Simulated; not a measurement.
# The ruthenium atom (quintet): from Hartree-Fock to the top rungs, def2-SVP

How much of the correlation energy of the ruthenium atom (quintet) does each wave-function method recover here?

Method: def2-SVP, core rule «outside noble gas», up to 4 orbitals frozen; program: unnamed code, Gaussian basis.

To be run: UHF; CCSD(T) on ROHF; CCSD(T) on UHF; CISD; CCSDT(Q) on ROHF; CCSDT(Q) on UHF; CASSCF and MRCISD+Q, 8 electrons in 6 orbitals; CASSCF and MRCISD+Q(relaxed), 8 electrons in 6 orbitals; CASSCF and NEVPT4(SD), 8 electrons in 6 orbitals; CASSCF and NEVPT2, 8 electrons in 6 orbitals; Full CI.

## Step 1: The atom

A free atom, in its lowest state of this spin that the program finds. No spin-orbit coupling is included. Elements past krypton take def2 core potentials.

1 atom, charge 0, spin multiplicity 5.

In the tables R marks a restricted open-shell determinant and U an unrestricted one; 'valence' is the active space of 8 electrons in 6 orbitals; energies count from the table's Hartree-Fock row.

## Step 2: UHF

File in.yaml:

```yaml
crystal:
  periodic: [false, false, false]
  atoms:
    - {symbol: Ru, position_ang: [0.000000, 0.000000, 0.000000]}
basis:
  gaussian: {orbitals: def2-SVP}
magnetization: {spin_polarized: true, initial_magnetization: 4}
hamiltonian: {xc: hf}
output: {orbitals: {seedname: orbitals}}
```

Launch:

```console
> dft run in.yaml --threads 1 --pin off --events-out ev --progress --plain --max-ram 2393MiB
```

What it wrote:

```text
Functional definition: HF
  name "HF"
  cite "Fock, Z. Phys. 61, 126 (1930) doi:10.1007/BF01340294"
  parent pbe
  exchange = exact_x
  correlation = 0
223 factors; integrals over basis functions are off by at most 2.4e-4 eV
mean field evaluation 1: about -2559.6212 eV, gradient 7.3e0 eV
mean field evaluation 2: about -2559.6226 eV, gradient 7.3e0 eV
mean field evaluation 4: about -2559.8921 eV, gradient 4.8e-1 eV
mean field evaluation 8: about -2559.8945 eV, gradient 4.3e-3 eV
mean field evaluation 16: about -2559.8945 eV, gradient 6.8e-4 eV
mean field evaluation 32: about -2559.8946 eV, gradient 4.2e-4 eV
mean field evaluation 64: about -2559.3713 eV, gradient 1.9e-1 eV
mean field evaluation 96: about -2559.8882 eV, gradient 4.2e-1 eV
mean field evaluation 128: about -2560.5508 eV, gradient 3.1e-1 eV
mean field evaluation 160: about -2560.0862 eV, gradient 5.2e0 eV
mean field evaluation 192: about -2559.8940 eV, gradient 1.1e-1 eV
mean field evaluation 224: about -2559.4183 eV, gradient 5.5e-1 eV
mean field evaluation 256: about -2559.8945 eV, gradient 1.6e-4 eV
mean field -2560.55523364 eV, -94.0986692297 hartree, gradient 3.9e-6 eV, S^2 6.002980; 5 other end points of the search recorded, 0 dependent functions left out
reference -2560.55523364 eV, -94.0986692297 hartree; 10, 6 occupied and 21, 25 virtual orbitals, 223 factors
Total energy: -2560.55523364 eV, -94.0986692297 hartree
```

It took 0.39 s on 1 thread of Intel Xeon 6975P-C, shared host.

From the report: ⟨S²⟩ of the determinant 6.003 (pure quintet: 6.00).

## Step 3: CCSD(T) on ROHF

File in.yaml:

```yaml
crystal:
  periodic: [false, false, false]
  atoms:
    - {symbol: Ru, position_ang: [0.000000, 0.000000, 0.000000]}
basis:
  gaussian: {orbitals: def2-SVP}
magnetization: {spin_polarized: false, initial_magnetization: 4}
correlation: {method: ccsd_t, electrons: outside_noble_gas}
```

Launched as before.

What it wrote, shortened:

```text
Functional definition: HF
  name "HF"
  cite "Fock, Z. Phys. 61, 126 (1930) doi:10.1007/BF01340294"
  parent pbe
[...]
223 factors; integrals over basis functions are off by at most 2.4e-4 eV
[...]
mean field -2560.42115977 eV, -94.0937421059 hartree, gradient 9.3e-7 eV, S^2 6.000000; 18 other end points of the search recorded, 0 dependent functions left out
[...]
determinant -2560.42115977 eV, -94.0937421059 hartree, with singles and doubles -2563.81821708 eV, -94.2185816594 hartree
determinant -2560.13947342 eV, -94.0833903232 hartree, with singles and doubles -2563.65433537 eV, -94.2125591177 hartree
determinant -2559.73301658 eV, -94.0684533099 hartree, with singles and doubles -2563.34475150 eV, -94.2011821203 hartree
determinant -2559.73098209 eV, -94.0683785440 hartree, with singles and doubles -2563.34443047 eV, -94.2011703224 hartree
[...]
determinant -2560.42115977 eV, -94.0937421059 hartree, with singles and doubles -2563.81832264 eV, -94.2185855387 hartree
determinant -2560.13947342 eV, -94.0833903232 hartree, with singles and doubles -2563.65779437 eV, -94.2126862333 hartree
determinant -2559.73301658 eV, -94.0684533099 hartree, with singles and doubles -2563.34484266 eV, -94.2011854702 hartree
determinant -2559.73098209 eV, -94.0683785440 hartree, with singles and doubles -2563.34458479 eV, -94.2011759936 hartree
4 core orbitals not correlated: weight in the atoms' cores, before any rotation towards them, 1.000 or more for the frozen orbitals, at most 0.000 for the correlated occupied ones
reference -2560.42115977 eV, -94.0937421059 hartree; 6, 2 occupied and 21, 25 virtual orbitals, 223 factors
second order -3.20273108 eV of doubles, -0.00248644 eV of singles
cycle   1  -3.39716443 eV  change   -1.6e-6 eV  update   1.1e-6
perturbative correction -0.08328074 eV, -0.0030605109 hartree
Total energy: -2563.90160494 eV, -94.2216461068 hartree
```

Wall time 2.1 s (1 thread of Intel Xeon 6975P-C, shared host).

From the report: correlation -3.4804 eV; T1 0.013; largest double amplitude 0.04.

## Step 4: CCSD(T) on UHF

File in.yaml:

```yaml
crystal:
  periodic: [false, false, false]
  atoms:
    - {symbol: Ru, position_ang: [0.000000, 0.000000, 0.000000]}
basis:
  gaussian: {orbitals: def2-SVP}
magnetization: {spin_polarized: true, initial_magnetization: 4}
correlation: {method: ccsd_t, electrons: outside_noble_gas}
```

The command is unchanged.

What it wrote, shortened:

```text
Functional definition: HF
  name "HF"
  cite "Fock, Z. Phys. 61, 126 (1930) doi:10.1007/BF01340294"
  parent pbe
[...]
223 factors; integrals over basis functions are off by at most 2.4e-4 eV
[...]
mean field -2560.55523364 eV, -94.0986692297 hartree, gradient 3.9e-6 eV, S^2 6.002980; 20 other end points of the search recorded, 0 dependent functions left out
determinant -2560.55523364 eV, -94.0986692297 hartree, with singles and doubles -2563.92553183 eV, -94.2225254035 hartree
determinant -2560.25308210 eV, -94.0875653653 hartree, with singles and doubles -2563.74002728 eV, -94.2157082371 hartree
determinant -2559.89460742 eV, -94.0743916638 hartree, with singles and doubles -2563.40669609 eV, -94.2034585417 hartree
determinant -2559.89455874 eV, -94.0743898747 hartree, with singles and doubles -2563.40703797 eV, -94.2034711056 hartree
[...]
determinant -2559.89460742 eV, -94.0743916638 hartree, with singles and doubles -2563.40681927 eV, -94.2034630686 hartree
determinant -2559.89455874 eV, -94.0743898747 hartree, with singles and doubles -2563.40674635 eV, -94.2034603889 hartree
determinant -2559.89446441 eV, -94.0743864084 hartree, with singles and doubles -2563.40659220 eV, -94.2034547239 hartree
determinant -2559.86724500 eV, -94.0733861133 hartree, with singles and doubles -2563.38649094 eV, -94.2027160162 hartree
4 core orbitals not correlated: weight in the atoms' cores, before any rotation towards them, 0.999 or more for the frozen orbitals, at most 0.000 for the correlated occupied ones
reference -2560.55523364 eV, -94.0986692297 hartree; 6, 2 occupied and 21, 25 virtual orbitals, 223 factors
second order -3.18348369 eV of doubles, -0.00000000 eV of singles
cycle   1  -3.37040642 eV  change   -1.4e-6 eV  update   1.0e-6
perturbative correction -0.08228563 eV, -0.0030239412 hartree
Total energy: -2564.00792570 eV, -94.2255533224 hartree
```

It took 2.4 s on 1 thread of Intel Xeon 6975P-C, shared host.

From the report: ⟨S²⟩ of the determinant 6.003 (pure quintet: 6.00); correlation -3.4527 eV; T1 0.011; largest double amplitude 0.04.

## Step 5: CISD

File in.yaml:

```yaml
crystal:
  periodic: [false, false, false]
  atoms:
    - {symbol: Ru, position_ang: [0.000000, 0.000000, 0.000000]}
basis:
  gaussian: {orbitals: def2-SVP}
magnetization: {spin_polarized: false, initial_magnetization: 4}
correlation: {active_space: {ras: {orbitals: [2, 4, 21], electrons: 8, max_holes: 2, max_particles: 2}, fixed_orbitals: true}}
```

The command is unchanged.

What it wrote, shortened:

```text
Functional definition: HF
  name "HF"
  cite "Fock, Z. Phys. 61, 126 (1930) doi:10.1007/BF01340294"
  parent pbe
[...]
223 factors; integrals over basis functions are off by at most 2.4e-4 eV
[...]
mean field -2560.42115977 eV, -94.0937421059 hartree, gradient 9.3e-7 eV, S^2 6.000000; 11 other end points of the search recorded, 0 dependent functions left out
reference -2560.42115977 eV, -94.0937421059 hartree; 10, 6 occupied and 21, 25 virtual orbitals, 223 factors
state -2563.71705195 eV, -94.2148639092 hartree
Total energy: -2563.71705195 eV, -94.2148639092 hartree
```

It took 2 s on 1 thread of Intel Xeon 6975P-C, shared host.

From the report: 6,128 determinants.

## Step 6: CCSDT(Q) on ROHF

File in.yaml:

```yaml
crystal:
  periodic: [false, false, false]
  atoms:
    - {symbol: Ru, position_ang: [0.000000, 0.000000, 0.000000]}
basis:
  gaussian: {orbitals: def2-SVP}
magnetization: {spin_polarized: false, initial_magnetization: 4}
correlation: {method: ccsdt_q, electrons: outside_noble_gas}
```

The command is unchanged.

What it wrote, shortened:

```text
Functional definition: HF
  name "HF"
  cite "Fock, Z. Phys. 61, 126 (1930) doi:10.1007/BF01340294"
  parent pbe
[...]
303 factors; integrals over basis functions are off by at most 4.3e-8 eV
[...]
mean field -2560.42115993 eV, -94.0937421118 hartree, gradient 8.4e-7 eV, S^2 6.000000; 17 other end points of the search recorded, 0 dependent functions left out
[...]
determinant -2560.42115993 eV, -94.0937421118 hartree, with singles and doubles -2563.81822053 eV, -94.2185817860 hartree
determinant -2560.13947359 eV, -94.0833903294 hartree, with singles and doubles -2563.65433936 eV, -94.2125592640 hartree
determinant -2559.73301642 eV, -94.0684533041 hartree, with singles and doubles -2563.34475938 eV, -94.2011824096 hartree
determinant -2559.73098193 eV, -94.0683785379 hartree, with singles and doubles -2563.34443885 eV, -94.2011706304 hartree
[...]
determinant -2560.42115993 eV, -94.0937421118 hartree, with singles and doubles -2563.81832612 eV, -94.2185856664 hartree
determinant -2560.13947359 eV, -94.0833903294 hartree, with singles and doubles -2563.65779788 eV, -94.2126863625 hartree
determinant -2559.73301642 eV, -94.0684533041 hartree, with singles and doubles -2563.34485070 eV, -94.2011857655 hartree
determinant -2559.73098193 eV, -94.0683785379 hartree, with singles and doubles -2563.34459322 eV, -94.2011763034 hartree
4 core orbitals not correlated: weight in the atoms' cores, before any rotation towards them, 1.000 or more for the frozen orbitals, at most 0.000 for the correlated occupied ones
reference -2560.42115993 eV, -94.0937421118 hartree; 6, 2 occupied and 21, 25 virtual orbitals, 303 factors
second order -3.20273670 eV of doubles, -0.00248644 eV of singles
cycle   1  -3.32807817 eV  change   -1.2e-1 eV  update   4.8e-2
[...]
cycle  15  -3.48874377 eV  change    4.4e-7 eV  update   2.4e-7
perturbative correction -0.00044980 eV, -0.0000165299 hartree
Total energy: -2563.91035351 eV, -94.2219676106 hartree
```

Run time: 4.2 s. Hardware: 1 thread of Intel Xeon 6975P-C, shared host.

From the report: correlation -3.4892 eV; T1 0.013; largest double amplitude 0.04.

## Step 7: CCSDT(Q) on UHF

File in.yaml:

```yaml
crystal:
  periodic: [false, false, false]
  atoms:
    - {symbol: Ru, position_ang: [0.000000, 0.000000, 0.000000]}
basis:
  gaussian: {orbitals: def2-SVP}
magnetization: {spin_polarized: true, initial_magnetization: 4}
correlation: {method: ccsdt_q, electrons: outside_noble_gas}
```

The command is unchanged.

What it wrote, shortened:

```text
Functional definition: HF
  name "HF"
  cite "Fock, Z. Phys. 61, 126 (1930) doi:10.1007/BF01340294"
  parent pbe
[...]
303 factors; integrals over basis functions are off by at most 4.3e-8 eV
[...]
mean field -2560.55523382 eV, -94.0986692362 hartree, gradient 4.1e-6 eV, S^2 6.002980; 20 other end points of the search recorded, 0 dependent functions left out
determinant -2560.55523382 eV, -94.0986692362 hartree, with singles and doubles -2563.92553530 eV, -94.2225255313 hartree
determinant -2560.25308229 eV, -94.0875653722 hartree, with singles and doubles -2563.74003160 eV, -94.2157083960 hartree
determinant -2559.89460746 eV, -94.0743916651 hartree, with singles and doubles -2563.40670445 eV, -94.2034588492 hartree
determinant -2559.89455878 eV, -94.0743898764 hartree, with singles and doubles -2563.40704775 eV, -94.2034714651 hartree
[...]
determinant -2559.89460746 eV, -94.0743916651 hartree, with singles and doubles -2563.40682720 eV, -94.2034633599 hartree
determinant -2559.89455878 eV, -94.0743898764 hartree, with singles and doubles -2563.40675512 eV, -94.2034607113 hartree
determinant -2559.89446445 eV, -94.0743864098 hartree, with singles and doubles -2563.40660024 eV, -94.2034550195 hartree
determinant -2559.86724505 eV, -94.0733861151 hartree, with singles and doubles -2563.38649889 eV, -94.2027163085 hartree
4 core orbitals not correlated: weight in the atoms' cores, before any rotation towards them, 0.999 or more for the frozen orbitals, at most 0.000 for the correlated occupied ones
reference -2560.55523382 eV, -94.0986692362 hartree; 6, 2 occupied and 21, 25 virtual orbitals, 303 factors
second order -3.18348926 eV of doubles, -0.00000000 eV of singles
cycle   1  -3.30464399 eV  change   -1.2e-1 eV  update   4.7e-2
[...]
cycle  14  -3.46087706 eV  change    5.1e-7 eV  update   6.2e-7
perturbative correction -0.00058793 eV, -0.0000216060 hartree
Total energy: -2564.01669881 eV, -94.2258757283 hartree
```

Wall time 4.4 s (1 thread of Intel Xeon 6975P-C, shared host).

From the report: ⟨S²⟩ of the determinant 6.003 (pure quintet: 6.00); correlation -3.4615 eV; T1 0.011; largest double amplitude 0.04.

(Part 1 of 2 ends here.)
